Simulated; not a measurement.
Runs of the unnamed code on MoPd. It takes space group R-3m (No. 166, trigonal). Conventional cell: a = 2.775 Å, b = 2.775 Å, c = 13.934 Å, α = 90.00°, β = 90.00°, γ = 120.00°. Pd (site symmetry -3m) is surrounded by 6 Pd at 2.78 Å and 6 Mo at 2.82 Å. Mo (site symmetry -3m) has 6 Mo at 2.78 Å and 6 Pd at 2.82 Å as nearest neighbours. The cell comes from a database or a generator and needn't be the stable form of this composition.

```csv
task,level,potentials or basis,cell,cutoff (eV),smearing,basis error allowed,pressure (GPa),V0 of scaled cells (Å³/atom),B0 (GPa)
equation of state,PBEsol,"all-electron LAPW, scalar-relativistic",as given,-,fermi-dirac 0.05 eV,0.001 eV/atom,-,14.82,249
band structure,PBEsol,all-electron PAW datasets made for the crystal,as given,280,fermi-dirac 0.05 eV,-,-9.9,-,-
equation of state,PBEsol,"all-electron LAPW, scalar-relativistic",as given,-,fermi-dirac 0.05 eV,0.0005 eV/atom,-,14.82,249
single point,PBEsol,"all-electron LAPW, scalar-relativistic",the cell as VASP's run set it,262,gaussian 0.02 eV,0.001 eV/atom,-10.0,-,-
band structure,LDA,"all-electron LAPW, scalar-relativistic",as given,261,fermi-dirac 0.05 eV,0.001 eV/atom,(a),-,-
```

Alike in all rows: no spin polarisation; k mesh 11 × 11 × 11.

Task: Fill in the values left out.

Result: (a) -14.9.

Caveats: the cell was scaled at fixed shape and fractional positions, which overstates the stiffness of a crystal with free parameters, most of all of layers and chains (some runs).

Not every run made on this cell is shown here.

Wall time of the runs with 2 atoms in the input: PBEsol single point, 61 s; LDA band structure, 65 s; PBEsol band structure, 1.7 min; PBEsol equation of state (2 runs), 6.3 to 8.4 min each. They ran on one thread of various Arm Neoverse and Intel Xeon processors. This isn't a like-for-like benchmark. The hosts were shared, so the times are rough. The unnamed code was a development build.
